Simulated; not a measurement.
# AlGaN2: a line through an energy map, part 2 of 2

One line of a two-coordinate grid on AlGaN2 (P3m1, No. 156; 4 atoms in the cell): equal normal strain along x, y and z is varied, at amplitude of mode 4 (181 cm⁻¹) = −0.194 Å.

DFT PBEsol, scalar-relativistic, plane waves, PAW.

### Step 8. The run at (−0.194 Å, 1.67 %)

input.yaml

```yaml
crystal:
  lattice:
    - [3.1991571897, 0.0, 0.0]
    - [-1.5995785948, 2.770551397, 0.0]
    - [0.0, 0.0, 5.1815059688]
  atoms:
    - { symbol: Al, position: [-0.0616536757, 0.0, 0.999525953] }
    - { symbol: Ga, position: [0.6978800443, 0.3333333333, 0.4972083639] }
    - { symbol: "N", position: [0.6087027743, 0.3333333333, 0.1125411865] }
    - { symbol: "N", position: [0.0213551034, 0.0, 0.6271245066] }
basis:
  ecutwfc: 520.0
kpoints:
  mp_grid: { grid: [9, 9, 6] }
hamiltonian:
  xc: pbesol
  pseudopotentials: { kind: paw, paw: { folder: soft_1 } }
scf:
  occupations: { method: gaussian, width: 0.05 }
output:
  forces: true
  stress: true
  eigenvalues: true
```

Run with:

```
dft run input.yaml --threads 1 --pin off --max-ram 2048MiB --backend cpu --events-out ev --progress --plain --runs-dir out
```

Log, cut to the lines that bear on the results:

```text
Warning: <dir> the record states the generating functional pbe (its physics header spells it `PBE`), which answers neither for hamiltonian.xc's functional nor for the pbesol family's — results may be inconsistent (PPs are generated against a specific XC)
[...]
Warning: RAYON_NUM_THREADS=1 ignored (pool sized by the plan → 1); use --threads N
[...]
Pseudopotentials: kind: paw
Pseudopotential: Al, paw, valence charge 3, recommended cutoff 420 eV (normal), <dir>
Pseudopotential: Ga, paw, valence charge 13, recommended cutoff 420 eV (normal), <dir>
Pseudopotential: N, paw, valence charge 5, recommended cutoff 420 eV (normal), <dir>
Functional definition: PBEsol
[...]
Crystal: 4 atoms, lattice volume = 45.926 Å³
Basis set: ecut = 520 eV, 1237 PW (Γ), exchange–correlation on 48×48×80 points (8 copies of the dense FFT grid, shifted against one another)
Bands: 17, of which v1, the nominal top of the filled ones, is band 13 counted from 1 (12 counted from 0)
Symmetry: 1 space group operations
[...]
SCF iter   1: F=—  HF=-5030.259970 eV  |F-HF|=—  |Δ(HF+E_count)|=         —  Δρ=1.11e-1  dr2=5.54e0  ethr=3.10e-3  ⟨swp⟩=5.0  Hψ=19730  notcnv=0
[...]
SCF iter   8: F=-5028.583144 eV  HF=-5028.583144 eV  |F-HF|=2.95e-9  |Δ(HF+E_count)|=   2.00e-7  Δρ=5.10e-6  dr2=9.36e-9  ethr=3.85e-10  ⟨swp⟩=5.0  Hψ=20056  notcnv=0
[...]
SCF converged after 8 iterations
Free energy (F): -5028.583144 eV
[...]
E sigma→0 (E₀):  -5028.583144 eV
Fermi energy:    9.031956 eV
[...]
--- Forces (eV/Å), atoms counted from 1 ---
  atom   1  Al     0.62469521    -0.06404473    -0.09774228
  atom   2  Ga    -0.79386424     0.07559679    -0.08664485
  atom   3  N      0.36702168     0.02757555     0.09064301
  atom   4  N     -0.19785854    -0.03912763     0.09377553
[...]
--- Stress (GPa, compression-positive) ---
      -10.150282       0.394320       0.727811
        0.394353      -8.739897      -0.023805
        0.727816      -0.023842      -8.745527
  P = ⅓ Tr σ = -9.2119 GPa (-92.119 kbar)
--- Band table (eV; the first three rows and the last of 244) ---
  k-point 0: bands = ["-7.5044", "-6.3738", "-5.4202", "-5.4177", "-5.1994", "-5.1852", "-4.3503", "1.4371", "6.7518", "6.7690", "7.5802", "7.7453", "7.9127", "10.1513", "12.8542", "16.7528", "17.4631"]
[...]
```

It took 23 s on 1 thread of AMD EPYC 7R43 (Zen 3), shared host; peak memory 0.58 GiB.

On the map this point reads 205 meV.

### Step 9. The run at (−0.194 Å, 2.50 %)

input.yaml: that of step 8 with these lines changed.

```diff
@@ -2,5 +2,5 @@
   lattice:
-    - [3.1991571897, 0.0, 0.0]
-    - [-1.5995785948, 2.770551397, 0.0]
-    - [0.0, 0.0, 5.1815059688]
+    - [3.2252740429, 0.0, 0.0]
+    - [-1.6126370215, 2.7931692553, 0.0]
+    - [0.0, 0.0, 5.2238060568]
   atoms:
@@ -23 +23,5 @@
   eigenvalues: true
+  write_density: true
+  write_potential: true
+  elf: true
+  volumetric_format: npy
```

Run with:

```
dft run input.yaml --threads 1 --pin off --max-ram 2048MiB --backend cpu --events-out ev --progress --plain --runs-dir out
```

Log, cut to the lines that bear on the results:

```text
[...]
SCF converged after 8 iterations
Free energy (F): -5028.504916 eV
[...]
E sigma→0 (E₀):  -5028.504916 eV
Fermi energy:    8.641362 eV
[...]
--- Forces (eV/Å), atoms counted from 1 ---
  atom   1  Al     0.62062482    -0.06205124    -0.09806098
  atom   2  Ga    -0.77588931     0.07271629    -0.05878077
  atom   3  N      0.38590760     0.02627703     0.07713969
  atom   4  N     -0.23064694    -0.03694229     0.07973246
[...]
--- Stress (GPa, compression-positive) ---
      -13.821601       0.540667       0.650592
        0.540700     -12.434405      -0.023561
        0.650597      -0.023597     -12.179977
  P = ⅓ Tr σ = -12.8120 GPa (-128.120 kbar)
--- Band table (eV; the first three rows and the last of 244) ---
  k-point 0: bands = ["-7.6337", "-6.5947", "-5.7227", "-5.7191", "-5.5185", "-5.5049", "-4.6454", "1.2653", "6.4777", "6.4966", "7.2789", "7.4470", "7.6069", "9.6758", "12.3799", "16.2886", "17.0148"]
[...]
```

Run time: 32 s. Hardware: 1 thread of AMD EPYC 7R43 (Zen 3), shared host; peak memory 0.59 GiB.

Density in a lattice plane of the grid's cell (edges 3.23 and 5.22 Å, at 0.000 of the third edge), which holds Al and N.

Ten even steps from '0' (0.05 e/Å³) to '9' (3.45 e/Å³):
```
00000000000000
00000000000000
00000000000000
21100000000011
44210000000123
98521000000136
99741000001259
99741000001258
87521000001236
33211000000112
11000000000001
00000000000000
00000000000000
00000000000000
00000000000000
00000000000000
00000011000000
00000111100000
00000111000000
00000000000000
```
Columns run along the first of these edges and rows up along the second, over one cell in 14 and 20 even steps from the bottom left corner. Atoms in the plane (fractional): Al at (0.94, 1.00), N at (0.02, 0.63).

ELF in the same plane.

Ten even steps from ' ' (0.02) to '@' (0.89):
```
      ::--====++++==::      
::::::......::::::::......::
@@%%**--..      ....::==##%%
@@@@%%**--..      ..==##@@@@
@@@@@@%%**--..    ::++##@@@@
####%%%%##==::....--**%%%%%%
..::**%%%%++::....--**%%%%==
..::##@@%%++::....--**%%%%++
**##%%@@##--::::::::++%%%%%%
%%%%%%##++::::::::::--**%%%%
##****==--::..::::::::==****
----::::............::::----
..      ....................
        ..::::::::....      
    ..::--========--::..    
....--==++******++++--::....
  ::==**##########**++--..  
  ..++##%%%%%%%%%%##**::    
    ==##%%%%%%%%%%%%++..    
    ::++**##########==    ==
```
Columns run along the first of these edges and rows up along the second, over one cell in 14 and 20 even steps from the bottom left corner. Atoms in the plane (fractional): Al at (0.94, 1.00), N at (0.02, 0.63).

Both are smooth fields of the valence electrons: close to the nuclei they are not physical.

The highest ELF values outside the cores: 0.91 on the N–Al line, 0.8 Å from N; 0.85 in the shell around N, 0.6 Å from N; 0.84 on the N–Ga line, 0.7 Å from N.

On the map this point reads 284 meV.

### Step 10. The line in numbers

The summary covers parts 1 to 2.

| equal normal strain along x, y and z (%) | step | energy (meV) | slope (meV per %) | pressure (GPa) | band gap on the k-mesh (eV) | largest force on an atom (eV/Å) |
| --- | --- | --- | --- | --- | --- | --- |
| −2.50 | 3 | 284 | −129 | 16.6 | 3.14 | 0.929 |
| −1.67 | 4 | 197 | −81 | 10.3 | 2.95 | 0.900 |
| −0.83 | 5 | 148 | −36 | 4.5 | 2.77 | 0.872 |
| 0.00 | 6 | 135 | 5 | −0.6 | 2.59 | 0.848 |
| 0.83 | 7 | 155 | 43 | −5.1 | 2.41 | 0.824 |
| 1.67 | 8 | 205 | 78 | −9.2 | 2.24 | 0.802 |
| 2.50 | 9 | 284 | 110 | −12.8 | 2.07 | 0.782 |

Energies count from the relaxed high-symmetry cell. Slopes come from the forces (and the stress, where the cell changes), not from differences of energies.

**Reading.** Along the line the energy is lowest at 0.00 %, 135 meV from the zero. A fit to energies and slopes at the lowest point and its two neighbours puts the minimum at −0.095 %, with a curvature of about 48 meV per %². The highest point computed, at −2.50 %, lies 149 meV above the lowest. This is one cut through a surface in two coordinates; the map's lowest point lies off it.

These are semilocal Kohn-Sham gaps, which aren't the measured quantity. Such gaps usually fall short of the measured ones.
